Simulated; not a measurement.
# SiBr (doublet): PBE, BLYP, r2SCAN, B97M-V, PBE0, B3LYP, wB97M-V, B2PLYP over vertical spin and charge gaps, def2-QZVPP

Aim: run SiBr (doublet) with these functionals over vertical spin and charge gaps, and hold them against the top wave-function level at the same points.

Computed with an electronic-structure code, Gaussian basis. Level: def2-QZVPP, all electrons in the functionals, frozen cores in the correlation of double hybrids and RPA.

Plan: PBE, BLYP, r2SCAN, B97M-V, PBE0, B3LYP, wB97M-V, B2PLYP, at charge 0, doublet; charge 0, quartet; charge 1, singlet; charge 1, triplet.

8 further runs of the same task are left out: 8 set aside as unsound or not needed.

## 1. The geometry

The geometry is a PBE0/def2-TZVP stationary point (not a proven minimum). No spin-orbit coupling is included. The filled d shell of Br may be among the frozen orbitals whatever the setting's name suggests; the logs give the count.

2 atoms, charge 0, spin multiplicity 2.

Atoms are counted from 1 here; the program's logs count them from 0.

Bond lengths: Si1–Br2 2.232 Å.

No dispersion term is added; B97M-V, wB97M-V hold VV10 nonlocal correlation. B3LYP takes the VWN-RPA correlation.

The geometry shown and the zero of energy belong to the point charge 0, doublet. The yardstick, RCCSD(T), and other wave-function levels (R restricted, U unrestricted, valence and pair active spaces) come from earlier runs.

## 2. PBE, charge 0, doublet

Contents of in.yaml:

```yaml
crystal:
  periodic: [false, false, false]
  atoms:
    - {symbol: Si, position_ang: [0.000000, 0.000000, 0.000000]}
    - {symbol: Br, position_ang: [0.000000, 0.000000, 2.231500]}
basis:
  gaussian: {orbitals: "def2-QZVPP.json"}
magnetization: {spin_polarized: true, initial_magnetization: 1}
hamiltonian: {xc: {name: PBE}}
output: {orbitals: {seedname: orbitals}}
```

Launch:

```sh
> dft run in.yaml --threads 1 --pin off --events-out ev --progress --plain --max-ram 2393MiB
```

Log (excerpt; [...] marks lines left out):

```text
Functional definition: PBE
  name "PBE"
  cite "Perdew, Burke & Ernzerhof, Phys. Rev. Lett. 77, 3865 (1996) doi:10.1103/PhysRevLett.77.3865"
  parent pbe
[...]
826 factors; their error is unknown
[...]
mean field -77910.52618249 eV, -2863.1590275552 hartree, gradient 1.5e-5 eV, S^2 0.755403; 1 other end points of the search recorded, 0 dependent functions left out
reference -77910.52621311 eV, -2863.1590286804 hartree; 25, 24 occupied and 134, 135 virtual orbitals, 826 factors
Total energy: -77910.52621311 eV, -2863.1590286804 hartree
```

Run time: 5.5 s. Hardware: 1 thread of Arm Neoverse V2, shared host; peak memory 0.26 GiB.

From the report: ⟨S²⟩ of the determinant 0.755 (pure doublet: 0.75).

## 3. PBE, charge 0, quartet

in.yaml: that of step 2 with these lines changed.

```diff
@@ -7,3 +7,3 @@
   gaussian: {orbitals: "def2-QZVPP.json"}
-magnetization: {spin_polarized: true, initial_magnetization: 1}
+magnetization: {spin_polarized: true, initial_magnetization: 3}
 hamiltonian: {xc: {name: PBE}}
```

The command is unchanged.

Log (excerpt; [...] marks lines left out):

```text
Functional definition: PBE
  name "PBE"
  cite "Perdew, Burke & Ernzerhof, Phys. Rev. Lett. 77, 3865 (1996) doi:10.1103/PhysRevLett.77.3865"
  parent pbe
[...]
826 factors; their error is unknown
[...]
mean field -77907.69451645 eV, -2863.0549657477 hartree, gradient 4.2e-5 eV, S^2 3.751869; 3 other end points of the search recorded, 0 dependent functions left out
reference -77907.69454838 eV, -2863.0549669209 hartree; 26, 23 occupied and 133, 136 virtual orbitals, 826 factors
Total energy: -77907.69454838 eV, -2863.0549669209 hartree
```

It took 7 s on 1 thread of Arm Neoverse V2, shared host; peak memory 0.29 GiB.

From the report: ⟨S²⟩ of the determinant 3.752 (pure quartet: 3.75).

From charge 0, doublet: +2.832 eV.

## 4. PBE, charge 1, singlet

in.yaml: that of step 3 with these lines changed.

```diff
@@ -7,3 +7,3 @@
   gaussian: {orbitals: "def2-QZVPP.json"}
-magnetization: {spin_polarized: true, initial_magnetization: 3}
+total_charge: 1
 hamiltonian: {xc: {name: PBE}}
```

Same command.

Log (excerpt; [...] marks lines left out):

```text
Functional definition: PBE
  name "PBE"
  cite "Perdew, Burke & Ernzerhof, Phys. Rev. Lett. 77, 3865 (1996) doi:10.1103/PhysRevLett.77.3865"
  parent pbe
[...]
826 factors; their error is unknown
[...]
mean field -77903.17306744 eV, -2862.8888055612 hartree, gradient 6.3e-6 eV, S^2 0.000000; 0 other end points of the search recorded, 0 dependent functions left out
reference -77903.17310025 eV, -2862.8888067669 hartree; 24, 24 occupied and 135, 135 virtual orbitals, 826 factors
Total energy: -77903.17310025 eV, -2862.8888067669 hartree
```

It took 1.8 s on 1 thread of Arm Neoverse V2, shared host.

From charge 0, doublet: +7.353 eV.

## 5. PBE, charge 1, triplet

in.yaml: that of step 4 with these lines changed.

```diff
@@ -8,2 +8,3 @@
 total_charge: 1
+magnetization: {spin_polarized: true, initial_magnetization: 2}
 hamiltonian: {xc: {name: PBE}}
```

The command is unchanged.

Log (excerpt; [...] marks lines left out):

```text
Functional definition: PBE
  name "PBE"
  cite "Perdew, Burke & Ernzerhof, Phys. Rev. Lett. 77, 3865 (1996) doi:10.1103/PhysRevLett.77.3865"
  parent pbe
[...]
826 factors; their error is unknown
[...]
mean field -77899.83785160 eV, -2862.7662386396 hartree, gradient 6.4e-6 eV, S^2 2.005831; 11 other end points of the search recorded, 0 dependent functions left out
reference -77899.83788925 eV, -2862.7662400234 hartree; 25, 23 occupied and 134, 136 virtual orbitals, 826 factors
Total energy: -77899.83788925 eV, -2862.7662400234 hartree
```

Wall time 17 s (1 thread of Arm Neoverse V2, shared host); peak memory 0.32 GiB.

From the report: ⟨S²⟩ of the determinant 2.006 (pure triplet: 2.00).

From charge 0, doublet: +10.688 eV.

## 6. BLYP, charge 0, doublet

Contents of in.yaml:

```yaml
crystal:
  periodic: [false, false, false]
  atoms:
    - {symbol: Si, position_ang: [0.000000, 0.000000, 0.000000]}
    - {symbol: Br, position_ang: [0.000000, 0.000000, 2.231500]}
basis:
  gaussian: {orbitals: "def2-QZVPP.json"}
magnetization: {spin_polarized: true, initial_magnetization: 1}
hamiltonian: {xc: {name: BLYP}}
```

Same command.

Log (excerpt; [...] marks lines left out):

```text
Functional definition: BLYP
  name "BLYP"
  cite "Becke, Phys. Rev. A 38, 3098 (1988) doi:10.1103/PhysRevA.38.3098"
  cite "Lee, Yang & Parr, Phys. Rev. B 37, 785 (1988) doi:10.1103/PhysRevB.37.785"
[...]
826 factors; their error is unknown
[...]
mean field -77925.94901756 eV, -2863.7258062898 hartree, gradient 3.5e-5 eV, S^2 0.754016; 1 other end points of the search recorded, 0 dependent functions left out
reference -77925.94925785 eV, -2863.7258151205 hartree; 25, 24 occupied and 134, 135 virtual orbitals, 826 factors
Total energy: -77925.94925785 eV, -2863.7258151205 hartree
```

Wall time 6 s (1 thread of Arm Neoverse V2, shared host); peak memory 0.26 GiB.

From the report: ⟨S²⟩ of the determinant 0.754 (pure doublet: 0.75).

## 7. BLYP, charge 0, quartet

in.yaml: that of step 6 with these lines changed.

```diff
@@ -7,3 +7,3 @@
   gaussian: {orbitals: "def2-QZVPP.json"}
-magnetization: {spin_polarized: true, initial_magnetization: 1}
+magnetization: {spin_polarized: true, initial_magnetization: 3}
 hamiltonian: {xc: {name: BLYP}}
```

Launched as before.

Log (excerpt; [...] marks lines left out):

```text
Functional definition: BLYP
  name "BLYP"
  cite "Becke, Phys. Rev. A 38, 3098 (1988) doi:10.1103/PhysRevA.38.3098"
  cite "Lee, Yang & Parr, Phys. Rev. B 37, 785 (1988) doi:10.1103/PhysRevB.37.785"
[...]
826 factors; their error is unknown
[...]
mean field -77922.84675624 eV, -2863.6118002894 hartree, gradient 4.2e-5 eV, S^2 3.751851; 4 other end points of the search recorded, 0 dependent functions left out
reference -77922.84699188 eV, -2863.6118089490 hartree; 26, 23 occupied and 133, 136 virtual orbitals, 826 factors
Total energy: -77922.84699188 eV, -2863.6118089490 hartree
```

Wall time 8 s (1 thread of Arm Neoverse V2, shared host); peak memory 0.29 GiB.

From the report: ⟨S²⟩ of the determinant 3.752 (pure quartet: 3.75).

From charge 0, doublet: +3.102 eV.

## 8. BLYP, charge 1, singlet

in.yaml: that of step 7 with these lines changed.

```diff
@@ -7,3 +7,3 @@
   gaussian: {orbitals: "def2-QZVPP.json"}
-magnetization: {spin_polarized: true, initial_magnetization: 3}
+total_charge: 1
 hamiltonian: {xc: {name: BLYP}}
```

The command is unchanged.

Log (excerpt; [...] marks lines left out):

```text
Functional definition: BLYP
  name "BLYP"
  cite "Becke, Phys. Rev. A 38, 3098 (1988) doi:10.1103/PhysRevA.38.3098"
  cite "Lee, Yang & Parr, Phys. Rev. B 37, 785 (1988) doi:10.1103/PhysRevB.37.785"
[...]
826 factors; their error is unknown
[...]
mean field -77918.80310954 eV, -2863.4631990138 hartree, gradient 1.1e-5 eV, S^2 0.000000; 0 other end points of the search recorded, 0 dependent functions left out
reference -77918.80336223 eV, -2863.4632083001 hartree; 24, 24 occupied and 135, 135 virtual orbitals, 826 factors
Total energy: -77918.80336223 eV, -2863.4632083001 hartree
```

Wall time 2.4 s (1 thread of Arm Neoverse V2, shared host).

From charge 0, doublet: +7.146 eV.

## 9. BLYP, charge 1, triplet

in.yaml: that of step 8 with these lines changed.

```diff
@@ -8,2 +8,3 @@
 total_charge: 1
+magnetization: {spin_polarized: true, initial_magnetization: 2}
 hamiltonian: {xc: {name: BLYP}}
```

Launched as before.

Log (excerpt; [...] marks lines left out):

```text
Functional definition: BLYP
  name "BLYP"
  cite "Becke, Phys. Rev. A 38, 3098 (1988) doi:10.1103/PhysRevA.38.3098"
  cite "Lee, Yang & Parr, Phys. Rev. B 37, 785 (1988) doi:10.1103/PhysRevB.37.785"
[...]
826 factors; their error is unknown
[...]
mean field -77915.32734706 eV, -2863.3354670988 hartree, gradient 5.8e-6 eV, S^2 2.003818; 11 other end points of the search recorded, 0 dependent functions left out
reference -77915.32760662 eV, -2863.3354766375 hartree; 25, 23 occupied and 134, 136 virtual orbitals, 826 factors
Total energy: -77915.32760662 eV, -2863.3354766375 hartree
```

It took 20 s on 1 thread of Arm Neoverse V2, shared host; peak memory 0.32 GiB.

From the report: ⟨S²⟩ of the determinant 2.004 (pure triplet: 2.00).

From charge 0, doublet: +10.622 eV.

## 10. r2SCAN, charge 0, doublet

Contents of in.yaml:

```yaml
crystal:
  periodic: [false, false, false]
  atoms:
    - {symbol: Si, position_ang: [0.000000, 0.000000, 0.000000]}
    - {symbol: Br, position_ang: [0.000000, 0.000000, 2.231500]}
basis:
  gaussian: {orbitals: "def2-QZVPP.json"}
magnetization: {spin_polarized: true, initial_magnetization: 1}
hamiltonian: {xc: {name: r2SCAN}}
```

Launched as before.

Log (excerpt; [...] marks lines left out):

```text
Functional definition: r2SCAN
  name "r2SCAN"
  cite "Furness, Kaplan, Ning, Perdew & Sun, J. Phys. Chem. Lett. 11, 8208 (2020) doi:10.1021/acs.jpclett.0c02405"
  cite "Furness, Kaplan, Ning, Perdew & Sun, J. Phys. Chem. Lett. 11, 9248 (2020) doi:10.1021/acs.jpclett.0c03077"
  parent r2scan
[...]
826 factors; their error is unknown
[...]
mean field -77923.69217247 eV, -2863.6428687628 hartree, gradient 1.9e-5 eV, S^2 0.761482; 1 other end points of the search recorded, 0 dependent functions left out
reference -77923.69218584 eV, -2863.6428692540 hartree; 25, 24 occupied and 134, 135 virtual orbitals, 826 factors
Total energy: -77923.69218584 eV, -2863.6428692540 hartree
```

It took 14 s on 1 thread of Arm Neoverse V2, shared host; peak memory 0.3 GiB.

From the report: ⟨S²⟩ of the determinant 0.761 (pure doublet: 0.75).

## 11. r2SCAN, charge 0, quartet

in.yaml: that of step 10 with these lines changed.

```diff
@@ -7,3 +7,3 @@
   gaussian: {orbitals: "def2-QZVPP.json"}
-magnetization: {spin_polarized: true, initial_magnetization: 1}
+magnetization: {spin_polarized: true, initial_magnetization: 3}
 hamiltonian: {xc: {name: r2SCAN}}
```

The command is unchanged.

Log (excerpt; [...] marks lines left out):

```text
Functional definition: r2SCAN
  name "r2SCAN"
  cite "Furness, Kaplan, Ning, Perdew & Sun, J. Phys. Chem. Lett. 11, 8208 (2020) doi:10.1021/acs.jpclett.0c02405"
  cite "Furness, Kaplan, Ning, Perdew & Sun, J. Phys. Chem. Lett. 11, 9248 (2020) doi:10.1021/acs.jpclett.0c03077"
  parent r2scan
[...]
826 factors; their error is unknown
[...]
mean field -77921.13244989 eV, -2863.5488006928 hartree, gradient 4.1e-5 eV, S^2 3.753790; 0 other end points of the search recorded, 0 dependent functions left out
reference -77921.13246401 eV, -2863.5488012120 hartree; 26, 23 occupied and 133, 136 virtual orbitals, 826 factors
Total energy: -77921.13246401 eV, -2863.5488012120 hartree
```

Run time: 9 s. Hardware: 1 thread of Arm Neoverse V2, shared host.

From the report: ⟨S²⟩ of the determinant 3.754 (pure quartet: 3.75).

From charge 0, doublet: +2.560 eV.

## 12. r2SCAN, charge 1, singlet

in.yaml: that of step 11 with these lines changed.

```diff
@@ -7,3 +7,3 @@
   gaussian: {orbitals: "def2-QZVPP.json"}
-magnetization: {spin_polarized: true, initial_magnetization: 3}
+total_charge: 1
 hamiltonian: {xc: {name: r2SCAN}}
```

Launched as before.

Log (excerpt; [...] marks lines left out):

```text
Functional definition: r2SCAN
  name "r2SCAN"
  cite "Furness, Kaplan, Ning, Perdew & Sun, J. Phys. Chem. Lett. 11, 8208 (2020) doi:10.1021/acs.jpclett.0c02405"
  cite "Furness, Kaplan, Ning, Perdew & Sun, J. Phys. Chem. Lett. 11, 9248 (2020) doi:10.1021/acs.jpclett.0c03077"
  parent r2scan
[...]
826 factors; their error is unknown
[...]
mean field -77916.16702934 eV, -2863.3663248533 hartree, gradient 8.4e-5 eV, S^2 0.000000; 0 other end points of the search recorded, 0 dependent functions left out
reference -77916.16703964 eV, -2863.3663252320 hartree; 24, 24 occupied and 135, 135 virtual orbitals, 826 factors
Total energy: -77916.16703964 eV, -2863.3663252320 hartree
```

It took 3.6 s on 1 thread of Arm Neoverse V2, shared host.

From charge 0, doublet: +7.525 eV.

## 13. r2SCAN, charge 1, triplet

in.yaml: that of step 12 with these lines changed.

```diff
@@ -8,2 +8,3 @@
 total_charge: 1
+magnetization: {spin_polarized: true, initial_magnetization: 2}
 hamiltonian: {xc: {name: r2SCAN}}
```

Launched as before.

Log (excerpt; [...] marks lines left out):

```text
Functional definition: r2SCAN
  name "r2SCAN"
  cite "Furness, Kaplan, Ning, Perdew & Sun, J. Phys. Chem. Lett. 11, 8208 (2020) doi:10.1021/acs.jpclett.0c02405"
  cite "Furness, Kaplan, Ning, Perdew & Sun, J. Phys. Chem. Lett. 11, 9248 (2020) doi:10.1021/acs.jpclett.0c03077"
  parent r2scan
[...]
826 factors; their error is unknown
[...]
mean field -77913.02198149 eV, -2863.2507464768 hartree, gradient 6.2e-5 eV, S^2 2.009025; 11 other end points of the search recorded, 0 dependent functions left out
reference -77913.02199626 eV, -2863.2507470195 hartree; 25, 23 occupied and 134, 136 virtual orbitals, 826 factors
Total energy: -77913.02199626 eV, -2863.2507470195 hartree
```

Run time: 49 s. Hardware: 1 thread of Arm Neoverse V2, shared host; peak memory 0.37 GiB.

From the report: ⟨S²⟩ of the determinant 2.009 (pure triplet: 2.00).

From charge 0, doublet: +10.670 eV.

[end of part 1 of 3]
